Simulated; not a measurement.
# Sr2C: from a guess to a relaxed structure, part 3 of 4

Where does this trial cell of Sr2C go when cell and atoms are let free?

DFT PBE, scalar-relativistic, plane waves, PAW. Earlier steps stand in the parts before.

## 6. Relaxation on the finer mesh

The end of the coarse run is made exact in the group found at a tolerance of 0.06 Å and reduced to its primitive cell.

input.yaml

```yaml
crystal:
  lattice:
    - [6.542868326, 0.0, 0.0]
    - [0.0, 6.542868326, 0.0]
    - [0.0, 0.0, 4.2342637158]
  atoms:
    - { symbol: Sr, position: [0.3064906801, 0.3064906801, 0.0] }
    - { symbol: Sr, position: [0.6935093199, 0.6935093199, 0.0] }
    - { symbol: Sr, position: [0.8064906801, 0.1935093199, 0.5] }
    - { symbol: Sr, position: [0.1935093199, 0.8064906801, 0.5] }
    - { symbol: C, position: [0.0, 0.0, 0.0] }
    - { symbol: C, position: [0.5, 0.5, 0.5] }
basis:
  ecutwfc: 420
kpoints:
  mp_grid: { grid: [6, 6, 10] }
hamiltonian:
  xc: pbe
scf:
  occupations: { method: gaussian, width: 0.1 }
output:
  forces: true
  stress: true
  eigenvalues: true
  write_density: true
  write_potential: true
  elf: true
  volumetric_format: npy
relax:
  adjacent_minimum: "off"
  f_tol: 0.01
  max_steps: 80
  cell: { stress_tol: 0.05 }
```

Launch:

```sh
> dft run input.yaml --threads 1 --pin off --max-ram 2560MiB --backend cpu --events-out ev --progress --plain --runs-dir out
```

Log:

```text
Warning: RAYON_NUM_THREADS=1 ignored (pool sized by the plan → 1); use --threads N
[... 9 set-up lines as earlier in the session ...]
Crystal: 6 atoms, lattice volume = 181.265 Å³
Basis set: ecut = 420 eV, 3523 PW (Γ), exchange–correlation on 90×90×60 points (8 copies of the dense FFT grid, shifted against one another)
Bands: 30, of which v1, the nominal top of the filled ones, is band 24 counted from 1 (23 counted from 0)
Symmetry: 16 space group operations
Space group: P42/mnm (ITA 136), of the structure as read, at distance tolerance 5.7e-5 Å
k-points: 60 of 360
[... 8 set-up lines as earlier in the session ...]
SCF iter   1: F=—  HF=-14675.543144 eV  |F-HF|=—  |Δ(HF+E_count)|=         —  Δρ=4.17e-3  dr2=7.67e-2  ethr=1.77e-3  ⟨swp⟩=10.3  Hψ=10049  notcnv=0
preconditioner: auto → Kerker (q_TF=auto, 2.186 Å⁻¹)  [metal: Δε(μ)=0.075 eV  Ē_g=12.777 eV  σ=0.100 eV  W_gap=0.37  n_scr=38 (ndim 8)  ℏωp=17.4 eV  f_vac=0.000  D(μ)=2.74/eV (n_scr^D=10)]
SCF iter   2: F=—  HF=-14675.538314 eV  |F-HF|=—  |Δ(HF+E_count)|=   4.83e-3  Δρ=1.98e-3  dr2=1.80e-2  ethr=1.60e-4  ⟨swp⟩=1.6  Hψ=2473  notcnv=0  defer=9
SCF iter   3: F=—  HF=-14675.536189 eV  |F-HF|=—  |Δ(HF+E_count)|=   2.12e-3  Δρ=6.89e-4  dr2=3.02e-3  ethr=3.76e-5  ⟨swp⟩=1.6  Hψ=1900  notcnv=0  defer=9
SCF iter   4: F=—  HF=-14675.535953 eV  |F-HF|=—  |Δ(HF+E_count)|=   2.37e-4  Δρ=2.40e-4  dr2=1.83e-4  ethr=6.29e-6  ⟨swp⟩=2.7  Hψ=2821  notcnv=0  defer=9
SCF iter   5: F=—  HF=-14675.535966 eV  |F-HF|=—  |Δ(HF+E_count)|=   1.36e-5  Δρ=6.11e-5  dr2=8.70e-6  ethr=3.80e-7  ⟨swp⟩=2.6  Hψ=2689  notcnv=0  defer=9
SCF iter   6: F=—  HF=-14675.535960 eV  |F-HF|=—  |Δ(HF+E_count)|=   6.26e-6  Δρ=1.37e-5  dr2=5.52e-7  ethr=1.81e-8  ⟨swp⟩=2.5  Hψ=3041  notcnv=0  defer=9
SCF iter   7: F=-14675.535960 eV  HF=-14675.535960 eV  |F-HF|=1.71e-8  |Δ(HF+E_count)|=   8.99e-8  Δρ=4.19e-6  dr2=4.58e-8  ethr=2.08e-10  ⟨swp⟩=16.0  Hψ=15227  notcnv=0
SCF 1 converged in 7 iterations: F = -14675.535960 eV  dr2 = 4.58e-8
relax step   1: F+E_penalty+E_count = -14675.53596007 eV  Δ(F+E_penalty+E_count) = +0.000e0 eV  max|allowed force component| = 1.310e-2 eV/Å  Δτ_max = 0.0000 Å  P = +0.136 GPa  Ω = 181.265 Å³  (7 SCF iters, dr2 threshold 1.00e-7 eV, accepted)
Crystal: 6 atoms, lattice volume = 182.838 Å³
Basis set: ecut = 420 eV, 3547 PW (Γ), exchange–correlation on 90×90×60 points (8 copies of the dense FFT grid, shifted against one another)
[... 2 set-up lines as earlier in the session ...]
iter 1 solved again at ethr=2.85e-6 eV; its pass at ethr=3.10e-3 eV (dr2=1.37e-3 eV) is discarded
SCF iter   1: F=—  HF=-14675.534522 eV  |F-HF|=—  |Δ(HF+E_count)|=         —  Δρ=1.13e-3  dr2=1.49e-3  ethr=2.85e-6  ⟨swp⟩=3.1  Hψ=12191  notcnv=0
preconditioner: auto → Kerker (q_TF=auto, 2.183 Å⁻¹)  [metal: Δε(μ)=0.074 eV  Ē_g=4.067 eV  σ=0.100 eV  W_gap=0.38  n_scr=38 (ndim 8)  ℏωp=11.0 eV  f_vac=0.000  D(μ)=2.85/eV (n_scr^D=10)]
SCF iter   2: F=—  HF=-14675.534399 eV  |F-HF|=—  |Δ(HF+E_count)|=   1.23e-4  Δρ=5.92e-4  dr2=4.13e-4  ethr=2.85e-6  ⟨swp⟩=1.1  Hψ=1806  notcnv=0
SCF iter   3: F=—  HF=-14675.534388 eV  |F-HF|=—  |Δ(HF+E_count)|=   1.12e-5  Δρ=9.73e-5  dr2=2.69e-5  ethr=8.60e-7  ⟨swp⟩=2.5  Hψ=2592  notcnv=0
SCF iter   4: F=—  HF=-14675.534389 eV  |F-HF|=—  |Δ(HF+E_count)|=   9.50e-7  Δρ=3.65e-5  dr2=3.34e-6  ethr=5.60e-8  ⟨swp⟩=2.0  Hψ=2249  notcnv=0
iter 5 did not close the SCF: its close was put off for the readings that it lacked (scf_convergence_deferred on its scf_iter line)
SCF iter   5: F=-14675.534391 eV  HF=-14675.534391 eV  |F-HF|=4.50e-8  |Δ(HF+E_count)|=   1.64e-6  Δρ=9.56e-6  dr2=2.39e-7  ethr=6.96e-9  ⟨swp⟩=3.0  Hψ=3087  notcnv=0
SCF iter   6: F=-14675.534391 eV  HF=-14675.534391 eV  |F-HF|=2.56e-9  |Δ(HF+E_count)|=   7.54e-8  Δρ=2.32e-6  dr2=1.69e-8  ethr=4.98e-10  ⟨swp⟩=8.6  Hψ=13306  notcnv=0
SCF 2 converged in 6 iterations: F = -14675.534391 eV  dr2 = 1.69e-8
relax step   2: F+E_penalty+E_count = -14675.53439077 eV  Δ(F+E_penalty+E_count) = +1.569e-3 eV  max|allowed force component| = 4.378e-2 eV/Å  Δτ_max = 0.0208 Å  P = -0.155 GPa  Ω = 182.838 Å³  energy of the carried Pulay correction = -5.282e-4 eV  (6 SCF iters, dr2 threshold 2.79e-7 eV, rejected (line search))
Crystal: 6 atoms, lattice volume = 181.904 Å³
Basis set: ecut = 420 eV, 3539 PW (Γ), exchange–correlation on 90×90×60 points (8 copies of the dense FFT grid, shifted against one another)
iter 1 solved again at ethr=1.65e-6 eV; its pass at ethr=3.10e-3 eV (dr2=7.91e-4 eV) is discarded
SCF iter   1: F=—  HF=-14675.537075 eV  |F-HF|=—  |Δ(HF+E_count)|=         —  Δρ=6.61e-4  dr2=4.78e-4  ethr=1.65e-6  ⟨swp⟩=3.0  Hψ=11282  notcnv=0
preconditioner: auto → Kerker (q_TF=auto, 2.185 Å⁻¹)  [metal: Δε(μ)=0.079 eV  Ē_g=12.747 eV  σ=0.100 eV  W_gap=0.41  n_scr=38 (ndim 8)  ℏωp=17.4 eV  f_vac=0.000  D(μ)=3.02/eV (n_scr^D=10)]
SCF iter   2: F=—  HF=-14675.537028 eV  |F-HF|=—  |Δ(HF+E_count)|=   4.64e-5  Δρ=3.47e-4  dr2=1.40e-4  ethr=9.96e-7  ⟨swp⟩=1.0  Hψ=1800  notcnv=0
SCF iter   3: F=—  HF=-14675.537022 eV  |F-HF|=—  |Δ(HF+E_count)|=   6.00e-6  Δρ=4.91e-5  dr2=6.81e-6  ethr=2.92e-7  ⟨swp⟩=2.3  Hψ=2471  notcnv=0
SCF iter   4: F=—  HF=-14675.537012 eV  |F-HF|=—  |Δ(HF+E_count)|=   1.00e-5  Δρ=2.02e-5  dr2=9.00e-7  ethr=1.42e-8  ⟨swp⟩=2.7  Hψ=2803  notcnv=0
SCF iter   5: F=—  HF=-14675.537015 eV  |F-HF|=—  |Δ(HF+E_count)|=   2.99e-6  Δρ=5.87e-6  dr2=8.10e-8  ethr=1.88e-9  ⟨swp⟩=3.0  Hψ=3127  notcnv=0
SCF iter   6: F=—  HF=-14675.537015 eV  |F-HF|=—  |Δ(HF+E_count)|=   2.25e-8  Δρ=1.88e-6  dr2=9.97e-9  ethr=1.69e-10  ⟨swp⟩=2.7  Hψ=3075  notcnv=0
SCF iter   7: F=—  HF=-14675.537015 eV  |F-HF|=—  |Δ(HF+E_count)|=   3.99e-9  Δρ=5.19e-7  dr2=7.80e-10  ethr=2.08e-11  ⟨swp⟩=2.2  Hψ=2233  notcnv=0
SCF iter   8: F=—  HF=-14675.537015 eV  |F-HF|=—  |Δ(HF+E_count)|=  9.64e-11  Δρ=1.48e-7  dr2=1.13e-10  ethr=1.62e-12  ⟨swp⟩=2.4  Hψ=3198  notcnv=0
SCF iter   9: F=-14675.537015 eV  HF=-14675.537015 eV  |F-HF|=7.28e-12  |Δ(HF+E_count)|=  1.09e-11  Δρ=4.18e-8  dr2=7.87e-12  ethr=1.00e-12  ⟨swp⟩=6.9  Hψ=9249  notcnv=0
SCF 3 converged in 9 iterations: F = -14675.537015 eV  dr2 = 7.87e-12
relax step   3: F+E_penalty+E_count = -14675.53701535 eV  Δ(F+E_penalty+E_count) = -1.055e-3 eV  max|allowed force component| = 6.654e-3 eV/Å  Δτ_max = 0.0076 Å  P = +0.008 GPa  Ω = 181.904 Å³  energy of the carried Pulay correction = -2.150e-4 eV  (9 SCF iters, accepted)
Crystal: 6 atoms, lattice volume = 181.842 Å³
iter 1 solved again at ethr=6.51e-8 eV; its pass at ethr=3.10e-3 eV (dr2=3.12e-5 eV) is discarded
SCF iter   1: F=—  HF=-14675.537153 eV  |F-HF|=—  |Δ(HF+E_count)|=         —  Δρ=8.99e-5  dr2=9.47e-6  ethr=6.51e-8  ⟨swp⟩=3.0  Hψ=10969  notcnv=0
preconditioner: auto → Kerker (q_TF=auto, 2.185 Å⁻¹)  [metal: Δε(μ)=0.084 eV  Ē_g=12.748 eV  σ=0.100 eV  W_gap=0.43  n_scr=38 (ndim 8)  ℏωp=17.4 eV  f_vac=0.000  D(μ)=3.00/eV (n_scr^D=10)]
SCF iter   2: F=—  HF=-14675.537147 eV  |F-HF|=—  |Δ(HF+E_count)|=   6.17e-6  Δρ=4.54e-5  dr2=2.69e-6  ethr=1.97e-8  ⟨swp⟩=1.0  Hψ=1824  notcnv=0
SCF iter   3: F=—  HF=-14675.537147 eV  |F-HF|=—  |Δ(HF+E_count)|=   1.05e-7  Δρ=7.83e-6  dr2=1.43e-7  ethr=5.60e-9  ⟨swp⟩=2.6  Hψ=2935  notcnv=0
SCF iter   4: F=—  HF=-14675.537147 eV  |F-HF|=—  |Δ(HF+E_count)|=   4.80e-8  Δρ=2.86e-6  dr2=2.90e-8  ethr=2.98e-10  ⟨swp⟩=2.0  Hψ=2283  notcnv=0
iter 5 did not close the SCF: its close was put off for the readings that it lacked (scf_convergence_deferred on its scf_iter line)
SCF iter   5: F=-14675.537147 eV  HF=-14675.537147 eV  |F-HF|=2.98e-10  |Δ(HF+E_count)|=   4.05e-9  Δρ=8.65e-7  dr2=2.43e-9  ethr=6.05e-11  ⟨swp⟩=2.0  Hψ=2133  notcnv=0
SCF iter   6: F=-14675.537147 eV  HF=-14675.537147 eV  |F-HF|=1.82e-11  |Δ(HF+E_count)|=  1.49e-10  Δρ=2.31e-7  dr2=1.41e-10  ethr=5.06e-12  ⟨swp⟩=6.4  Hψ=11395  notcnv=0
SCF 4 converged in 6 iterations: F = -14675.537147 eV  dr2 = 1.41e-10
relax step   4: F+E_penalty+E_count = -14675.53714694 eV  Δ(F+E_penalty+E_count) = -1.316e-4 eV  max|allowed force component| = 2.949e-3 eV/Å  Δτ_max = 0.0011 Å  P = +0.008 GPa  Ω = 181.842 Å³  energy of the carried Pulay correction = -1.943e-4 eV  (6 SCF iters, dr2 threshold 1.34e-8 eV, accepted)
[... 1 set-up line as earlier in the session ...]
iter 1 solved again at ethr=9.90e-7 eV; its pass at ethr=3.10e-3 eV (dr2=4.75e-4 eV) is discarded
SCF iter   1: F=—  HF=-14675.537391 eV  |F-HF|=—  |Δ(HF+E_count)|=         —  Δρ=1.17e-5  dr2=7.39e-8  ethr=9.90e-7  ⟨swp⟩=3.0  Hψ=15176  notcnv=0
eigensolver tolerance schedule: the retry pair's looser diagonalisation over-reported the residual by 6430.06 of it (diagonalisation noise at an unbounded share of the residual, at the tolerance the schedule requests for it); recorded, not acted on — ethr = c·dr2/N_el stays at c = 1.0e-1
preconditioner: auto → Kerker (q_TF=auto, 2.185 Å⁻¹)  [metal: Δε(μ)=0.084 eV  Ē_g=12.748 eV  σ=0.100 eV  W_gap=0.44  n_scr=38 (ndim 8)  ℏωp=17.4 eV  f_vac=0.000  D(μ)=3.00/eV (n_scr^D=10)]
SCF iter   2: F=—  HF=-14675.537388 eV  |F-HF|=—  |Δ(HF+E_count)|=   2.85e-6  Δρ=5.77e-6  dr2=1.13e-8  ethr=1.54e-10  ⟨swp⟩=3.8  Hψ=4846  notcnv=0
SCF iter   3: F=—  HF=-14675.537388 eV  |F-HF|=—  |Δ(HF+E_count)|=   5.46e-8  Δρ=2.91e-6  dr2=2.33e-9  ethr=2.36e-11  ⟨swp⟩=2.0  Hψ=2285  notcnv=0
SCF iter   4: F=—  HF=-14675.537388 eV  |F-HF|=—  |Δ(HF+E_count)|=   1.90e-8  Δρ=1.65e-7  dr2=9.20e-11  ethr=4.86e-12  ⟨swp⟩=2.0  Hψ=2539  notcnv=0
iter 5 did not close the SCF: its close was put off for the readings that it lacked (scf_convergence_deferred on its scf_iter line)
SCF iter   5: F=-14675.537388 eV  HF=-14675.537388 eV  |F-HF|=5.46e-12  |Δ(HF+E_count)|=  9.09e-12  Δρ=2.33e-8  dr2=1.52e-12  ethr=1.00e-12  ⟨swp⟩=1.0  Hψ=1800  notcnv=0
iter 6 did not close the SCF: its close was put off for the readings that it lacked (scf_convergence_deferred on its scf_iter line)
SCF iter   6: F=-14675.537388 eV  HF=-14675.537388 eV  |F-HF|=9.09e-12  |Δ(HF+E_count)|=  3.64e-12  Δρ=6.65e-9  dr2=1.49e-13  ethr=1.00e-12  ⟨swp⟩=1.0  Hψ=1800  notcnv=0
iter 7 did not close the SCF: its close was put off for the readings that it lacked (scf_convergence_deferred on its scf_iter line)
SCF iter   7: F=-14675.537388 eV  HF=-14675.537388 eV  |F-HF|=5.46e-12  |Δ(HF+E_count)|=    0.00e0  Δρ=3.92e-9  dr2=4.85e-14  ethr=1.00e-12  ⟨swp⟩=1.0  Hψ=1800  notcnv=0
iter 8 did not close the SCF: its close was put off for the readings that it lacked (scf_convergence_deferred on its scf_iter line)
SCF iter   8: F=-14675.537388 eV  HF=-14675.537388 eV  |F-HF|=7.28e-12  |Δ(HF+E_count)|=  7.28e-12  Δρ=1.17e-9  dr2=2.76e-15  ethr=1.00e-12  ⟨swp⟩=1.0  Hψ=1800  notcnv=0
SCF iter   9: F=-14675.537388 eV  HF=-14675.537388 eV  |F-HF|=0.00e0  |Δ(HF+E_count)|=  5.46e-12  Δρ=5.82e-10  dr2=8.25e-16  ethr=1.00e-12  ⟨swp⟩=3.3  Hψ=5701  notcnv=0
SCF 5 converged in 9 iterations: F = -14675.537388 eV  dr2 = 8.25e-16
relax step   5: F+E_penalty+E_count = -14675.53738809 eV  Δ(F+E_penalty+E_count) = -2.411e-4 eV  max|allowed force component| = 2.934e-3 eV/Å  Δτ_max = 0.0000 Å  P = +0.010 GPa  Ω = 181.842 Å³  stress off target by 4.62e-2 GPa  SCF on the basis re-selected at this cell (its energy is not comparable with the rows above)  (9 SCF iters)
basis re-selected at this cell: Δ(F+E_penalty+E_count) = -2.411e-4 eV, ΔP = +0.002 GPa vs the last step (what re-selecting the basis moved, of the pressure what is left beyond the Pulay correction that the steps carried, after the strain that the cell walked since its last selection, with what the two solves' SCF thresholds leave and, on support functions, any second-order correction that the steps lacked; it is no measure of the basis error at this ecutwfc). This SCF's stress stands 4.62e-2 GPa from its target on what of the cell is left free (relax.cell.stress_tol is 5.00e-2 GPa) and its largest allowed force component is 2.93e-3 eV/Å (relax.f_tol is 1.00e-2 eV/Å): within both
SCF converged after 9 iterations
Free energy (F): -14675.537388 eV
Harris-Foulkes:  -14675.537388 eV  (|F-HF|=0.00e0)
Internal energy: -14675.522408 eV  (E = F + TS)
E sigma→0 (E₀):  -14675.529898 eV
Entropy (-TS):   -0.014980 eV (-2.497 meV/atom)
Fermi energy:    6.571505 eV
--- Per-component energies (eV) ---
  E_band       = -416.732466
  E_kinetic    = 1142.614318
  E_local      = -3007.934700  (includes V_loc(G=0)·N_el)
  E_nonlocal   = 863.649602
  E_hartree    = 759.360731
  E_xc         = -784.681852
  E_vxc        = -760.930971  (∫ρ·V_xc dr)
  E_paw        = -10974.759881  (= ΣΔE_a)
  E_vpaw       = -172.852182  (= ΣTr[D̂ρ^β])
  E_aug_tail   = 0.000005  (compensation charges beyond the density's cutoff)
  E_ewald      = -2673.770631
  E_smearing   = -0.014980  (= −TS)
  E_closure    = -0.000000  (closes the sum)
  Σ components = -14675.537388   (vs F -14675.537388, Δ=0.00e0)
--- Forces (eV/Å), atoms counted from 1 ---
  atom   1  Sr    -0.00293433    -0.00293433     0.00000000
  atom   2  Sr     0.00293433     0.00293433     0.00000000
  atom   3  Sr    -0.00293433     0.00293433     0.00000000
  atom   4  Sr     0.00293433    -0.00293433     0.00000000
  atom   5  C      0.00000000     0.00000000     0.00000000
  atom   6  C      0.00000000     0.00000000     0.00000000
  max |Σ_I F_I| component: 1.97e-29 eV/Å
--- Stress (GPa, compression-positive) ---
       -0.008803       0.000000       0.000000
        0.000000      -0.008803       0.000000
        0.000000       0.000000       0.046193
  P = ⅓ Tr σ = 0.0095 GPa (0.095 kbar)
--- Band table (eV; the first three rows and the last of 60) ---
  k-point 0: bands = ["-28.4785", "-28.4267", "-28.4267", "-28.4245", "-10.8613", "-10.7788", "-10.7355", "-10.7355", "-10.5418", "-10.5184", "-10.3712", "-10.3712", "-10.3659", "-10.3206", "-10.2159", "-10.2159", "-1.6831", "-0.9047", "4.8068", "4.8068", "4.9713", "5.7820", "6.2857", "6.2857", "6.8321", "7.1853", "7.7190", "9.3464", "9.8729", "9.8729"]
  k-point 1: bands = ["-28.4766", "-28.4262", "-28.4262", "-28.4253", "-10.8525", "-10.7692", "-10.7314", "-10.7314", "-10.5486", "-10.5259", "-10.3839", "-10.3839", "-10.3761", "-10.3390", "-10.2179", "-10.2179", "-1.6415", "-0.9067", "4.8906", "4.9059", "4.9059", "5.9117", "6.2859", "6.2859", "6.7362", "7.1841", "7.7378", "9.1091", "9.4128", "9.4128"]
  k-point 2: bands = ["-28.4714", "-28.4277", "-28.4248", "-28.4248", "-10.8274", "-10.7428", "-10.7205", "-10.7205", "-10.5687", "-10.5421", "-10.4187", "-10.4164", "-10.4164", "-10.3746", "-10.2235", "-10.2235", "-1.5302", "-0.9178", "4.7789", "5.1765", "5.1765", "6.1946", "6.2862", "6.2862", "6.4717", "7.1887", "7.7695", "8.6410", "8.8624", "8.8624"]
  k-point 59: bands = ["-28.4445", "-28.4445", "-28.4225", "-28.4225", "-10.8065", "-10.8065", "-10.7436", "-10.7436", "-10.6518", "-10.6518", "-10.4217", "-10.4217", "-10.3706", "-10.3706", "-10.2390", "-10.2390", "-1.1243", "-1.1243", "5.3617", "5.3617", "5.5511", "5.5511", "6.2313", "6.2313", "7.6963", "7.6963", "7.8428", "7.8428", "8.7948", "8.7948"]
--- Relaxed structure (4 steps of the walk, 3 accepted, 1 SCFs on fresh bases) ---
  F+E_penalty+E_count = -14675.53738809 eV   max|allowed force component| = 2.934e-3 eV/Å   (the final SCF, on the basis selected at the relaxed cell)
  cell:  # Å, volume = 181.8422 Å³
    - [6.534222605261391, -8.349654639596658e-35, 0.0]
    - [-8.349654639596658e-35, 6.534222605261391, 0.0]
    - [0.0, 0.0, 4.258992683718359]
  atoms:
    - { symbol: Sr, position: [0.3071946021779751, 0.3071946021779751, 0.0] }
    - { symbol: Sr, position: [0.6928053978220251, 0.6928053978220251, 0.0] }
    - { symbol: Sr, position: [0.807194602177975, 0.19280539782202494, 0.5] }
    - { symbol: Sr, position: [0.19280539782202494, 0.807194602177975, 0.5] }
    - { symbol: C, position: [-2.2094329652070385e-20, 2.20943296520704e-20, 0.0] }
    - { symbol: C, position: [0.5, 0.5, 0.5] }
```

Run time: 94 s. Hardware: 1 thread of Intel Xeon at 2.70GHz, shared host; peak memory 0.58 GiB.

Relaxation path:

| step | E - E(step 1) (eV/cell) | largest force component (eV/Å) | pressure (GPa) | volume (Å³) |
| --- | --- | --- | --- | --- |
| 1 | 0.0000 | 0.0131 | 0.14 | 181.27 |
| 2 | 0.0016 | 0.0438 | -0.16 | 182.84 |
| 3 | -0.0011 | 0.0067 | 0.01 | 181.90 |
| 4 | -0.0012 | 0.0029 | 0.01 | 181.84 |
| 5 | -0.0014 | 0.0029 | 0.01 | 181.84 |

Step 1 is the start. Step 5 repeats the geometry before it on a plane-wave basis chosen anew for that cell, so its energy need not be comparable with the rows above. Step 2 was tried and not accepted.

|  | before | after | change |
| --- | --- | --- | --- |
| a (Å) | 6.543 | 6.534 | -0.1 % |
| b (Å) | 6.543 | 6.534 | -0.1 % |
| c (Å) | 4.234 | 4.259 | +0.6 % |
| volume (Å³/atom) | 30.21 | 30.31 | +0.3 % |
| shortest distance (Å) | 2.773 | 2.777 | +0.1 % |
| space group (0.01 Å) | P4_2/mnm | P4_2/mnm | same |

Forces and stress were held to the start's 16 operations: a distortion of lower symmetry was not tested.

Density in a lattice plane of the grid's cell (edges 6.53 and 6.53 Å, at 0.000 of the third edge), which holds Sr and C.

Ten even steps from '0' (0.03 e/Å³) to '9' (2.60 e/Å³):
```
553100000000000000000135
321100000000000000000112
110000000000000111100001
000000000000002466521000
000000000000014899962000
000000000000026965983000
000000000000015998962000
000000000000002688631000
000000000000000122210000
000000000000000000000000
000001222100000000000000
000013688620000000000000
000026989951000000000000
000038956962000000000000
000026999841000000000000
000012566420000000000000
110000111100000000000001
321100000000000000000112
553100000000000000000135
554200000000000000000245
```
Columns run along the first of these edges and rows up along the second, over one cell in 24 and 20 even steps from the bottom left corner. Atoms in the plane (fractional): Sr at (0.31, 0.31), Sr at (0.69, 0.69), C at (1.00, 0.00).

ELF in the same plane.

Ten even steps from ' ' (0.02) to '@' (0.86):
```
==**%%@@%%##**++====----::..      ..::++##@@@@**
@@@@@@%%##**++====----..      ..........==##@@@@
@@%%%%##++==--::::::..      --**####==....--**%%
####**++==::::......      ==%%@@@@@@@@##::..::**
++**++==::..........    ::##@@@@****%%@@**....--
==++==--::..........    ::%%@@##    ++@@%%--  ..
--====--::..........    ::##@@%%====##@@%%--  ..
::----::....              ==%%@@@@@@@@@@**..  ..
----::..                    --##@@@@%%**::    ..
--::..    ..::::::..          ..::::::..    ..::
--..    ::**%%@@@@##--                    ..::--
::..  ..**@@@@@@@@@@%%==              ....::----
--..  --%%@@##====%%@@##::    ..........::--====
==..  --%%@@++    ##@@%%::    ..........::--==++
++--....**@@%%****@@@@##::    ..........::==++**
##**::..::##@@@@@@@@%%==      ......::::==++**##
@@%%**--....==####**--      ..::::::--==++##%%%%
@@@@@@##==..........      ..----====++**##%%@@@@
==**@@@@##++::..      ..::----====++**##%%@@%%**
  --%%@@%%##++==--::::------::::--==++##%%@@%%--
```
Columns run along the first of these edges and rows up along the second, over one cell in 24 and 20 even steps from the bottom left corner. Atoms in the plane (fractional): Sr at (0.31, 0.31), Sr at (0.69, 0.69), C at (1.00, 0.00).

Both are smooth fields of the valence electrons: close to the nuclei they are not physical.

The highest ELF values outside the cores: 0.86 in the shell around C, 0.8 Å from C.

## 7. A run with other settings

input.yaml, as its differences from that of step 6:

```diff
@@ -14,2 +14,3 @@
   ecutwfc: 420
+  ecutrho_ratio: 1
 kpoints:
@@ -20,10 +21,7 @@
   occupations: { method: gaussian, width: 0.1 }
+  max_iter: 60
 output:
   forces: true
+  eigenvalues: true
   stress: true
-  eigenvalues: true
-  write_density: true
-  write_potential: true
-  elf: true
-  volumetric_format: npy
 relax:
```

Launch:

```sh
> dft run input.yaml --threads 1 --pin off --max-ram 2560MiB --backend cpu --events-out ev --progress --plain --runs-dir out
```

Log, shortened:

```text
Warning: basis.ecutrho_ratio = 1 (ecutrho = 420 eV) is below the records' recommended 1680 eV
settings of this run that can trade accuracy for cost: basis.ecutrho_ratio < 4. Do not mix this run's numbers with those of runs without the same settings; the input reference describes each key
Warning: RAYON_NUM_THREADS=1 ignored (pool sized by the plan → 1); use --threads N
[...]
[... 2 set-up lines as earlier in the session ...]
[...]
    - { symbol: Sr, position: [0.6892182169099064, 0.6892182169099064, 0.0] }
    - { symbol: Sr, position: [0.8107817830900935, 0.1892182169099065, 0.5] }
    - { symbol: Sr, position: [0.1892182169099065, 0.8107817830900935, 0.5] }
    - { symbol: C, position: [1.2151881308638654e-19, 1.325659779124202e-19, 0.0] }
    - { symbol: C, position: [0.49999999999999994, 0.49999999999999994, 0.5] }
settings of this run that can trade accuracy for cost: basis.ecutrho_ratio < 4. Do not mix this run's numbers with those of runs without the same settings; the input reference describes each key
```

Run time: 4.4 min. Hardware: 1 thread of Intel Xeon at 2.70GHz, shared host; peak memory 0.59 GiB.

(Continued in part 4 of 4.)
